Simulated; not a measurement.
# CuI: independent-particle optics, part 2 of 4

Aim: the dielectric function of CuI in the independent-particle picture, and how it depends on the functional and on the gap. The runs, in order: HSE06 for the gap; optics with PBE on 6×6×4; optics with r2SCAN on 6×6×4; optics with PBE and scissors to the HSE06 gap on 6×6×4; optics with PBE with spin-orbit coupling on 6×6×2.

Plane waves, PAW; no local fields, no excitons; no spin polarisation; no spin-orbit coupling unless a run is so named. Earlier steps stand in the parts before.

### 3 Optics, PBE

The input, input.yaml:

```yaml
crystal:
  lattice:
    - [4.2469547059, 0.0, 0.0]
    - [-2.123477353, 3.677970664, 0.0]
    - [0.0, 0.0, 6.9996576868]
  atoms:
    - { symbol: Cu, position: [0.3333333333, 0.6666666667, 0.0064098744] }
    - { symbol: Cu, position: [0.6666666667, 0.3333333333, 0.5064098744] }
    - { symbol: I, position: [0.3333333333, 0.6666666667, 0.3785901256] }
    - { symbol: I, position: [0.6666666667, 0.3333333333, 0.8785901256] }
kpoints:
  mp_grid: { grid: [6, 6, 4] }
hamiltonian:
  xc: pbe
scf:
  occupations: { method: fixed }
output:
  optics:
    e_range: [0, 12]
    de: 0.05
    sigma: 0.1
    bands: { spectra_wanted_up_to: 12 }
  write_density: true
  write_potential: true
  elf: true
  volumetric_format: npy
```

Command:

```
dft run input.yaml --threads 4 --pin off --max-ram 3686MiB --backend cpu --events-out ev --progress --plain --runs-dir out
```

The program printed:

```text
Warning: RAYON_NUM_THREADS=4 ignored (pool sized by the plan → 4); use --threads N
Engine: dft, aarch64-unknown-linux-gnu
Pseudopotentials: kind: paw
Pseudopotential: Cu, paw, valence charge 19, recommended cutoff 420 eV (normal), Cu.paw
Pseudopotential: I, paw, valence charge 17, recommended cutoff 420 eV (normal), I.paw
Functional definition: PBE
  parameter kappa = 0.804
  parameter beta = 0.06672455060314922
  exchange = pbe_x(kappa = kappa, mu = beta*pi^2/3)
  correlation = pbe_c(beta = beta)
Crystal: 4 atoms, lattice volume = 109.336 Å³
Basis set: ecut = 420 eV, 2105 PW (Γ)
Bands: 44, of which v1, the nominal top of the filled ones, is band 36 counted from 1 (35 counted from 0)
Symmetry: 12 space group operations
Space group: P63mc (ITA 186), of the structure as read, at distance tolerance 4.8e-5 Å
k-points: 21 of 144 (time reversal used)
Non-local potential: Cu, projectors of the file, l = 0: 3, l = 1: 2, l = 2: 3, l = 3: 1
Non-local potential: I, projectors of the file, l = 0: 2, l = 1: 2, l = 2: 2, l = 3: 2
PAW form: soft (Blöchl's): semilocal exchange-correlation on the pseudo side does not see the compensation charge
PAW one-centre angular grid: Cu, 590 points (default); XC on 64 Gauss nodes
PAW one-centre angular grid: I, 590 points (default); XC on 64 Gauss nodes
Initial density: superposition of atomic densities (neutral atoms: chi_scale 0, normalization atom), corrected by the library's trained network
Initial wavefunctions: pseudopotential atomic-orbital guess
Functional: x = pbe(κ = 0.804, μ = 0.2195149727645171), c = pbe(β = 0.06672455060314922)
SCF iter   1: F=—  HF=-28276.708567 eV  |F-HF|=—  |Δ(HF+E_count)|=         —  Δρ=1.14e-3  dr2=9.42e-4  ethr=1.77e-3  ⟨swp⟩=5.1  Hψ=3168  notcnv=0  defer=120
preconditioner: auto → Resta (q_TF=auto, 2.545 Å⁻¹)  ε∞=6.5  [insulator: Δε(μ)=1.217 eV  Ē_g=9.069 eV  n_scr=34 (ndim 8)  ℏωp=21.3 eV  f_vac=0.172  ε∞_Penn≈6.5]
SCF iter   2: F=—  HF=-28276.709465 eV  |F-HF|=—  |Δ(HF+E_count)|=   8.98e-4  Δρ=1.16e-3  dr2=8.58e-4  ethr=1.31e-6  ⟨swp⟩=2.9  Hψ=2021  notcnv=0  defer=125
SCF iter   3: F=—  HF=-28276.709288 eV  |F-HF|=—  |Δ(HF+E_count)|=   1.77e-4  Δρ=3.03e-4  dr2=1.51e-4  ethr=1.19e-6  ⟨swp⟩=2.0  Hψ=1180  notcnv=0  defer=124
SCF iter   4: F=—  HF=-28276.709322 eV  |F-HF|=—  |Δ(HF+E_count)|=   3.36e-5  Δρ=1.23e-4  dr2=1.95e-5  ethr=2.09e-7  ⟨swp⟩=2.0  Hψ=1249  notcnv=0  defer=124
SCF iter   5: F=—  HF=-28276.709332 eV  |F-HF|=—  |Δ(HF+E_count)|=   1.03e-5  Δρ=4.29e-5  dr2=3.32e-6  ethr=2.71e-8  ⟨swp⟩=2.0  Hψ=1243  notcnv=0  defer=123
SCF iter   6: F=—  HF=-28276.709331 eV  |F-HF|=—  |Δ(HF+E_count)|=   8.95e-7  Δρ=1.61e-5  dr2=3.78e-7  ethr=4.61e-9  ⟨swp⟩=2.0  Hψ=1250  notcnv=0  defer=115
SCF iter   7: F=—  HF=-28276.709331 eV  |F-HF|=—  |Δ(HF+E_count)|=   5.26e-7  Δρ=1.71e-5  dr2=1.85e-7  ethr=5.25e-10  ⟨swp⟩=2.1  Hψ=1299  notcnv=0  defer=115
SCF iter   8: F=—  HF=-28276.709331 eV  |F-HF|=—  |Δ(HF+E_count)|=   9.53e-9  Δρ=5.28e-6  dr2=2.15e-8  ethr=2.57e-10  ⟨swp⟩=2.0  Hψ=1176  notcnv=0  defer=115
SCF iter   9: F=—  HF=-28276.709331 eV  |F-HF|=—  |Δ(HF+E_count)|=   1.70e-9  Δρ=8.71e-7  dr2=9.61e-10  ethr=2.98e-11  ⟨swp⟩=2.0  Hψ=1204  notcnv=0  defer=116
SCF iter  10: F=—  HF=-28276.709331 eV  |F-HF|=—  |Δ(HF+E_count)|=  5.68e-10  Δρ=1.58e-7  dr2=3.33e-11  ethr=1.33e-12  ⟨swp⟩=2.0  Hψ=1295  notcnv=0  defer=116
SCF iter  11: F=-28276.709331 eV  HF=-28276.709331 eV  |F-HF|=1.82e-11  |Δ(HF+E_count)|=  5.46e-11  Δρ=7.54e-8  dr2=4.97e-12  ethr=1.00e-12  ⟨swp⟩=11.9  Hψ=4204  notcnv=0
SCF 1 converged in 11 iterations: F = -28276.709331 eV  dr2 = 4.97e-12
NSCF: frozen V_eff on 21 k-points
Optics k sum: 0 of 21 k-points
[...]
output.optics: what the bands over the 66 summed would add to eps1, eps2 and the energy-loss function is held between a lower and an upper bound (9 Lanczos steps). eps1, eps2 and their loss function (loss_summed_bands) are given on every row as the summed bands alone make them. Along an axis, on a row where the two bounds hold the loss function to about 1 % of the greater of itself and 0.5 % of |1/eps|, its cell (loss_completed) is given, with the completed eps1 and eps2 that it is formed of (a cell that is left empty reads nan in the table and null in the record). The two bounds hold it so along every axis on all 241 rows up to 12.000 eV. The run works to bound the rows up to 12.000 eV and no higher ones: a peak of the loss function over that energy may be left empty with no warning. To have the run work for it, set output.optics.bands.spectra_wanted_up_to to a higher energy. perfect_screening_sum, loss_f_sum_n_eff and, beside carriers, perfect_screening_limit are those of loss_summed_bands: over the bounded function the two sums would run over rows that are not all bounded, and lack what the bands left out lay past the top of the energy grid. Bounded is said of the bands left out alone, which are those that the basis at basis.ecutwfc holds: it says nothing of that cutoff, of the k-point mesh, of what the sum inside its cells errs by (eps2_relative_error), of the factors of all_electron_strengths, nor of how far the SCF is converged. The bands left out are taken at the k-points, and what their mean over the points' cells stands off that by is in neither bound: the run's estimate of it, which the test of a row counts in, is 0.02 % of |eps| at the most among the values given; where the mean stood off by over 0.5 % the points' spread read 0.1 to 3 times that
SCF converged after 11 iterations
Free energy (F): -28276.709331 eV
Harris-Foulkes:  -28276.709331 eV  (|F-HF|=1.82e-11)
Internal energy: -28276.709331 eV  (E = F + TS)
E sigma→0 (E₀):  -28276.709331 eV
Fermi energy:    8.437234 eV
--- Per-component energies (eV) ---
  E_band       = -1719.723967
  E_kinetic    = 979.503632
  E_local      = -15175.904546  (includes V_loc(G=0)·N_el)
  E_nonlocal   = 626.603148
  E_hartree    = 7058.438626
  E_xc         = -430.955406
  E_vxc        = -482.758826  (∫ρ·V_xc dr)
  E_paw        = -12984.056703  (= ΣΔE_a)
  E_vpaw       = -1784.045085  (= ΣTr[D̂ρ^β])
  E_aug_tail   = 0.000658  (compensation charges beyond the density's cutoff)
  E_ewald      = -8350.338740
  E_smearing   = -0.000000  (= −TS)
  E_closure    = -0.000000  (closes the sum)
  Σ components = -28276.709331   (vs F -28276.709331, Δ=0.00e0)
--- Band table (eV; the first three rows and the last of 21) ---
  k-point 0: bands = ["-103.1271", "-103.1271", "-60.5423", "-60.5422", "-60.5393", "-60.5393", "-60.5393", "-60.5393", "-37.3553", "-37.3553", "-37.3521", "-37.3521", "-37.3519", "-37.3519", "-37.3471", "-37.3471", "-37.3469", "-37.3469", "-5.6971", "-5.1229", "2.6950", "4.6885", "4.7374", "4.7374", "4.7381", "4.7381", "6.4481", "6.4481", "6.5517", "6.5517", "6.5637", "7.7042", "7.7042", "8.3574", "8.4372", "8.4372", "9.6482", "10.4976", "13.2923", "13.2923", "13.4148", "14.4566", "14.4566", "16.3541"]
  k-point 1: bands = ["-103.1271", "-103.1271", "-60.5423", "-60.5422", "-60.5393", "-60.5393", "-60.5393", "-60.5393", "-37.3553", "-37.3552", "-37.3521", "-37.3521", "-37.3519", "-37.3519", "-37.3470", "-37.3470", "-37.3469", "-37.3469", "-5.6217", "-5.2172", "2.9668", "4.3720", "4.7341", "4.7341", "4.7345", "4.7345", "6.4691", "6.4691", "6.5438", "6.5438", "6.7040", "7.7487", "7.7969", "7.7969", "8.3146", "8.3146", "10.4242", "10.5984", "13.1856", "13.3865", "13.3865", "14.1751", "14.1751", "15.4246"]
  k-point 2: bands = ["-103.1271", "-103.1271", "-60.5422", "-60.5422", "-60.5393", "-60.5393", "-60.5393", "-60.5393", "-37.3553", "-37.3553", "-37.3520", "-37.3520", "-37.3520", "-37.3520", "-37.3470", "-37.3470", "-37.3470", "-37.3470", "-5.4288", "-5.4288", "3.6458", "3.6458", "4.7310", "4.7310", "4.7310", "4.7310", "6.5128", "6.5128", "6.5128", "6.5128", "7.1041", "7.1041", "8.0411", "8.0411", "8.0411", "8.0411", "10.8047", "10.8047", "13.7002", "13.7002", "13.7002", "13.7002", "13.8656", "13.8656"]
  k-point 20: bands = ["-103.1271", "-103.1271", "-60.5422", "-60.5422", "-60.5394", "-60.5394", "-60.5394", "-60.5394", "-37.3550", "-37.3550", "-37.3521", "-37.3521", "-37.3520", "-37.3520", "-37.3468", "-37.3468", "-37.3468", "-37.3468", "-4.9592", "-4.9592", "2.9726", "2.9726", "3.8926", "3.8926", "4.8030", "4.8030", "6.4167", "6.4167", "6.5475", "6.5475", "6.7240", "6.7240", "6.8408", "6.8408", "7.3185", "7.3185", "11.6869", "11.6869", "13.4663", "13.4663", "14.3096", "14.3096", "16.2625", "16.2625"]
```

Run time: 2.6 min. Hardware: 4 threads of Arm Neoverse V1, shared host; peak memory 0.96 GiB.

From the head of optics.tsv:

```
# eps_inf(xx yy zz) = 6.669337 6.669337 6.801939
# eps_inf_bands = all
# eps_inf_summed_bands(xx yy zz) = 6.535745 6.535745 6.669151
# eps_inf_completed(xx yy zz) = 6.669337 6.669337 6.801939
# eps2_relative_error = 0.0009
# eps_inf_relative_error = 0.0038
# f_sum_n_eff(xx yy zz) = 25.134576 25.134576 25.156955 of n_electrons = 72.000000
# n_bands = 66
# n_bands_set_by = photon_energy
# valid_up_to_ev = 19.218814
# least_direct_gap_ev = 1.210950e0 at k(fractional) = 0.000000 0.000000 0.000000, k_point = 0, channel = 0, bands = 35 36 (counted from 0)
```

The dielectric function from optics.tsv (yy equals xx), one row in 8 (narrow peaks fall between the rows):

```csv
E (eV),ε₂ xx,ε₂ zz,ε₁ xx,ε₁ zz
1.00,0.00,0.00,6.97,7.10
1.40,0.65,0.58,7.41,7.77
1.80,0.87,1.03,7.33,7.60
2.20,0.97,1.20,7.63,7.78
2.60,1.21,1.43,8.48,8.32
3.00,2.80,2.01,8.84,9.58
3.40,4.42,6.91,8.71,10.14
3.80,7.12,6.66,7.93,6.83
4.20,6.66,6.27,6.15,5.61
4.60,4.14,4.67,5.51,5.39
5.00,5.95,6.54,7.86,7.31
5.40,8.67,8.58,2.85,2.26
5.80,6.71,5.69,4.27,3.34
6.20,7.72,7.93,5.49,6.53
6.60,11.82,10.88,2.18,1.69
7.00,8.56,7.94,-3.55,-3.40
7.40,5.05,4.81,-2.36,-1.75
7.80,4.04,4.78,-0.16,-0.06
8.20,5.64,6.10,-1.00,-1.64
8.60,4.66,4.42,-1.75,-1.87
9.00,3.75,3.95,-1.46,-1.31
9.40,3.69,3.56,-2.15,-2.61
9.80,2.46,2.10,-2.00,-2.23
10.20,2.14,1.78,-1.48,-1.43
10.60,1.87,1.78,-1.31,-1.15
11.00,1.70,1.68,-1.27,-1.14
11.40,1.39,1.32,-1.05,-0.99
11.80,1.42,1.55,-0.88,-0.99
```

Tallest peaks of ε₂ (mean of the periodic axes): 7.0 at 3.85 eV, 9.8 at 5.30 eV, 11.6 at 6.70 eV.

### 4 Optics, r2SCAN

Edit input.yaml of step 3 so:

```diff
@@ -13,3 +13,3 @@
 hamiltonian:
-  xc: pbe
+  xc: r2scan
 scf:
```

Command:

```
dft run input.yaml --threads 4 --pin off --max-ram 3686MiB --backend cpu --events-out ev --progress --plain --runs-dir out
```

The program printed:

```text
Warning: RAYON_NUM_THREADS=4 ignored (pool sized by the plan → 4); use --threads N
[... 2 set-up lines as earlier in the session ...]
Pseudopotential: Cu, paw, valence charge 19, recommended cutoff 500 eV (meta_gga), Cu.paw
Pseudopotential: I, paw, valence charge 17, recommended cutoff 500 eV (meta_gga), I.paw
Functional definition: r2SCAN
  parameter k0 = 0.174
  parameter k1 = 0.065
  parameter a1 = 4.9479
  exchange = r2scan_x(k0 = k0, k1 = k1, a1 = a1)
  correlation = r2scan_c
Crystal: 4 atoms, lattice volume = 109.336 Å³
Basis set: ecut = 500 eV, 2779 PW (Γ), exchange–correlation on 128×128×216 points (64 copies of the dense FFT grid, shifted against one another)
Bands: 44, of which v1, the nominal top of the filled ones, is band 36 counted from 1 (35 counted from 0)
[... 2 set-up lines as earlier in the session ...]
k-points: 21 of 144 (time reversal used)
[... 3 set-up lines as earlier in the session ...]
PAW frozen core: Cu, regenerated for the run's functional (the file was generated under x = pbe(κ = 0.804, μ = 0.2195149727645171), c = pbe(β = 0.06672455060314922))
PAW frozen core: I, regenerated for the run's functional (the file was generated under x = pbe(κ = 0.804, μ = 0.2195149727645171), c = pbe(β = 0.06672455060314922))
PAW one-centre angular grid: Cu, 590 points (default); XC on 160 Gauss nodes
PAW one-centre angular grid: I, 590 points (default); XC on 160 Gauss nodes
[... 2 set-up lines as earlier in the session ...]
Functional: x = r2scan, c = r2scan; τ floored in thin density (d = 2e-4 eV/Å³)
SCF iter   1: F=—  HF=-28319.334387 eV  |F-HF|=—  |Δ(HF+E_count)|=         —  Δρ=2.36e-2  dr2=3.59e-1  dr2_τ=2.20e-3  ethr=1.77e-3  ⟨swp⟩=5.0  Hψ=3177  notcnv=0  defer=121
preconditioner: auto → Resta (q_TF=auto, 2.545 Å⁻¹)  ε∞=5.8  [insulator: Δε(μ)=1.919 eV  Ē_g=9.748 eV  n_scr=34 (ndim 8)  ℏωp=21.3 eV  f_vac=0.170  ε∞_Penn≈5.8]
SCF iter   2: F=—  HF=-28319.323693 eV  |F-HF|=—  |Δ(HF+E_count)|=   1.07e-2  Δρ=1.18e-2  dr2=7.89e-2  dr2_τ=2.94e-3  ethr=4.99e-4  ⟨swp⟩=2.0  Hψ=1856  notcnv=0  defer=119
SCF iter   3: F=—  HF=-28319.283369 eV  |F-HF|=—  |Δ(HF+E_count)|=   4.03e-2  Δρ=4.85e-3  dr2=1.64e-2  dr2_τ=1.40e-4  ethr=1.10e-4  ⟨swp⟩=2.0  Hψ=1672  notcnv=0  defer=123
SCF iter   4: F=—  HF=-28319.280606 eV  |F-HF|=—  |Δ(HF+E_count)|=   2.76e-3  Δρ=5.94e-4  dr2=2.62e-4  dr2_τ=2.47e-5  ethr=2.28e-5  ⟨swp⟩=2.2  Hψ=1316  notcnv=0  defer=124
SCF iter   5: F=—  HF=-28319.280907 eV  |F-HF|=—  |Δ(HF+E_count)|=   3.01e-4  Δρ=2.05e-4  dr2=4.64e-5  dr2_τ=7.16e-7  ethr=3.64e-7  ⟨swp⟩=2.0  Hψ=1293  notcnv=0  defer=124
SCF iter   6: F=—  HF=-28319.280939 eV  |F-HF|=—  |Δ(HF+E_count)|=   3.19e-5  Δρ=1.04e-4  dr2=6.54e-6  dr2_τ=1.59e-7  ethr=6.44e-8  ⟨swp⟩=2.0  Hψ=1249  notcnv=0  defer=120
SCF iter   7: F=—  HF=-28319.280940 eV  |F-HF|=—  |Δ(HF+E_count)|=   1.41e-6  Δρ=1.75e-5  dr2=2.79e-7  dr2_τ=2.77e-9  ethr=9.08e-9  ⟨swp⟩=2.1  Hψ=1165  notcnv=0  defer=117
SCF iter   8: F=—  HF=-28319.280941 eV  |F-HF|=—  |Δ(HF+E_count)|=   2.11e-7  Δρ=2.40e-6  dr2=8.38e-9  dr2_τ=1.70e-10  ethr=3.88e-10  ⟨swp⟩=2.0  Hψ=1248  notcnv=0  defer=117
SCF iter   9: F=—  HF=-28319.280941 eV  |F-HF|=—  |Δ(HF+E_count)|=   6.00e-9  Δρ=5.30e-7  dr2=4.51e-10  dr2_τ=7.15e-12  ethr=1.16e-11  ⟨swp⟩=2.0  Hψ=1447  notcnv=0  defer=117
SCF iter  10: F=—  HF=-28319.280941 eV  |F-HF|=—  |Δ(HF+E_count)|=  3.24e-10  Δρ=1.22e-7  dr2=2.37e-11  dr2_τ=5.43e-13  ethr=1.00e-12  ⟨swp⟩=2.1  Hψ=1291  notcnv=0  defer=117
SCF iter  11: F=-28319.280941 eV  HF=-28319.280941 eV  |F-HF|=7.28e-12  |Δ(HF+E_count)|=  1.46e-11  Δρ=5.43e-8  dr2=3.08e-12  dr2_τ=3.56e-14  ethr=1.00e-12  ⟨swp⟩=11.9  Hψ=4160  notcnv=0
SCF 1 converged in 11 iterations: F = -28319.280941 eV  dr2 = 3.08e-12
NSCF: frozen V_eff on 21 k-points
Optics k sum: 0 of 21 k-points
[...]
output.optics: what the bands over the 66 summed would add to eps1, eps2 and the energy-loss function is held between a lower and an upper bound (9 Lanczos steps). eps1, eps2 and their loss function (loss_summed_bands) are given on every row as the summed bands alone make them. Along an axis, on a row where the two bounds hold the loss function to about 1 % of the greater of itself and 0.5 % of |1/eps|, its cell (loss_completed) is given, with the completed eps1 and eps2 that it is formed of (a cell that is left empty reads nan in the table and null in the record). The two bounds hold it so along every axis on all 241 rows up to 12.000 eV. The run works to bound the rows up to 12.000 eV and no higher ones: a peak of the loss function over that energy may be left empty with no warning. To have the run work for it, set output.optics.bands.spectra_wanted_up_to to a higher energy. perfect_screening_sum, loss_f_sum_n_eff and, beside carriers, perfect_screening_limit are those of loss_summed_bands: over the bounded function the two sums would run over rows that are not all bounded, and lack what the bands left out lay past the top of the energy grid. Bounded is said of the bands left out alone, which are those that the basis at basis.ecutwfc holds: it says nothing of that cutoff, of the k-point mesh, of what the sum inside its cells errs by (eps2_relative_error), of the factors of all_electron_strengths, nor of how far the SCF is converged. The bands left out are taken at the k-points, and what their mean over the points' cells stands off that by is in neither bound: the run's estimate of it, which the test of a row counts in, is 0.02 % of |eps| at the most among the values given; where the mean stood off by over 0.5 % the points' spread read 0.1 to 3 times that
SCF converged after 11 iterations
Free energy (F): -28319.280941 eV
Harris-Foulkes:  -28319.280941 eV  (|F-HF|=7.28e-12)
Internal energy: -28319.280941 eV  (E = F + TS)
E sigma→0 (E₀):  -28319.280941 eV
Fermi energy:    8.250661 eV
--- Per-component energies (eV) ---
  E_band       = -1797.996867
  E_kinetic    = 978.375401
  E_local      = -15203.777035  (includes V_loc(G=0)·N_el)
  E_nonlocal   = 642.205642
  E_hartree    = 7082.136403
  E_xc         = -404.130886
  E_vxc        = -520.252997  (∫ρ·V_xc dr)
  E_paw        = -13063.295855  (= ΣΔE_a)
  E_vpaw       = -1891.944991  (= ΣTr[D̂ρ^β])
  E_aug_tail   = 0.000239  (compensation charges beyond the density's cutoff)
  E_vtau       = 33.123951  (kinetic-family band-sum trace: ∫τ·v_τ [+ j·A + Jᵃ·Aᵃ] dr)
  E_ewald      = -8350.338740
  E_core_change = -0.456110  (= ΣΔE_core)
  E_smearing   = -0.000000  (= −TS)
  E_closure    = 0.000000  (closes the sum)
  Σ components = -28319.280941   (vs F -28319.280941, Δ=0.00e0)
--- Band table (eV; the first three rows and the last of 21) ---
  k-point 0: bands = ["-107.0396", "-107.0396", "-62.9129", "-62.9128", "-62.9104", "-62.9104", "-62.9104", "-62.9104", "-38.5439", "-38.5439", "-38.5406", "-38.5406", "-38.5404", "-38.5404", "-38.5331", "-38.5331", "-38.5328", "-38.5328", "-6.3852", "-5.7816", "2.3055", "4.3498", "4.3966", "4.3966", "4.4004", "4.4004", "6.2766", "6.2766", "6.3797", "6.3797", "6.3913", "7.5137", "7.5137", "8.1708", "8.2507", "8.2507", "9.9655", "10.7203", "13.4804", "13.4804", "13.6102", "14.6808", "14.6808", "16.5604"]
  k-point 1: bands = ["-107.0396", "-107.0396", "-62.9129", "-62.9128", "-62.9104", "-62.9104", "-62.9104", "-62.9104", "-38.5439", "-38.5439", "-38.5406", "-38.5406", "-38.5404", "-38.5404", "-38.5330", "-38.5330", "-38.5329", "-38.5329", "-6.3061", "-5.8810", "2.5883", "4.0314", "4.3939", "4.3939", "4.3968", "4.3968", "6.2974", "6.2974", "6.3719", "6.3719", "6.5342", "7.6071", "7.6072", "7.6072", "8.1280", "8.1280", "10.7021", "10.8306", "13.3690", "13.5696", "13.5696", "14.3802", "14.3802", "15.6455"]
  k-point 2: bands = ["-107.0396", "-107.0396", "-62.9128", "-62.9128", "-62.9104", "-62.9104", "-62.9104", "-62.9104", "-38.5439", "-38.5439", "-38.5405", "-38.5405", "-38.5405", "-38.5405", "-38.5329", "-38.5329", "-38.5329", "-38.5329", "-6.1035", "-6.1035", "3.2906", "3.2906", "4.3922", "4.3922", "4.3922", "4.3922", "6.3409", "6.3409", "6.3409", "6.3409", "6.9465", "6.9465", "7.8534", "7.8534", "7.8534", "7.8534", "11.0660", "11.0660", "13.8847", "13.8847", "13.8847", "13.8847", "14.0707", "14.0707"]
  k-point 20: bands = ["-107.0396", "-107.0396", "-62.9128", "-62.9128", "-62.9105", "-62.9105", "-62.9104", "-62.9104", "-38.5435", "-38.5435", "-38.5405", "-38.5405", "-38.5404", "-38.5404", "-38.5328", "-38.5328", "-38.5327", "-38.5327", "-5.6086", "-5.6086", "2.6094", "2.6094", "3.5041", "3.5041", "4.4564", "4.4564", "6.2382", "6.2382", "6.3807", "6.3807", "6.5504", "6.5504", "6.6676", "6.6676", "7.1293", "7.1293", "11.8839", "11.8839", "13.5147", "13.5147", "14.5508", "14.5508", "16.4430", "16.4430"]
```

It took 3.3 min on 4 threads of Arm Neoverse V1, shared host; peak memory 1.2 GiB.

From the head of optics.tsv:

```
# eps_inf(xx yy zz) = 5.850101 5.850101 5.958651
# eps_inf_bands = all
# eps_inf_summed_bands(xx yy zz) = 5.720942 5.720942 5.830324
# eps_inf_completed(xx yy zz) = 5.850101 5.850101 5.958651
# eps2_relative_error = 0.0010
# eps_inf_relative_error = 0.0039
# f_sum_n_eff(xx yy zz) = 26.127232 26.127232 26.143672 of n_electrons = 72.000000
# n_bands = 66
# n_bands_set_by = photon_energy
# valid_up_to_ev = 20.032968
# least_direct_gap_ev = 1.714823e0 at k(fractional) = 0.000000 0.000000 0.000000, k_point = 0, channel = 0, bands = 35 36 (counted from 0)
```

The dielectric function from optics.tsv (yy equals xx), one row in 8 (narrow peaks fall between the rows):

```
E (eV)  ε₂ xx  ε₂ zz  ε₁ xx  ε₁ zz
  1.50   0.00   0.00   6.26   6.39
  1.90   0.44   0.40   6.69   6.99
  2.30   0.63   0.77   6.77   7.02
  2.70   0.73   0.95   7.18   7.32
  3.10   1.04   1.19   8.22   8.02
  3.50   2.62   2.10   8.79   9.96
  3.90   4.07   5.98   8.96   7.74
  4.30   6.51   5.88   6.19   6.28
  4.70   5.74   6.63   4.30   4.97
  5.10   4.27   4.91   5.76   6.04
  5.50   7.26   8.02   6.76   5.47
  5.90   5.83   5.60   3.01   2.62
  6.30   5.33   4.55   3.57   3.54
  6.70   6.91   7.22   5.74   6.23
  7.10  10.74   9.40   2.57   2.80
  7.50   8.67   8.26  -2.42  -2.44
  7.90   4.85   5.21  -2.30  -1.32
  8.30   4.01   4.80   0.10   0.36
  8.70   5.47   5.95  -0.81  -1.62
  9.10   4.67   4.24  -1.55  -1.80
  9.50   3.60   3.86  -1.36  -1.06
  9.90   3.62   3.48  -1.84  -2.41
 10.30   2.53   2.13  -1.84  -2.11
 10.70   2.17   1.79  -1.29  -1.25
 11.10   1.94   1.79  -1.25  -1.04
 11.50   1.79   1.74  -1.18  -1.01
 11.90   1.48   1.40  -1.00  -0.96
```

Tallest peaks of ε₂ (mean of the periodic axes): 6.6 at 4.20 eV, 8.5 at 5.65 eV, 10.6 at 7.25 eV.

(Continued in part 3 of 4.)
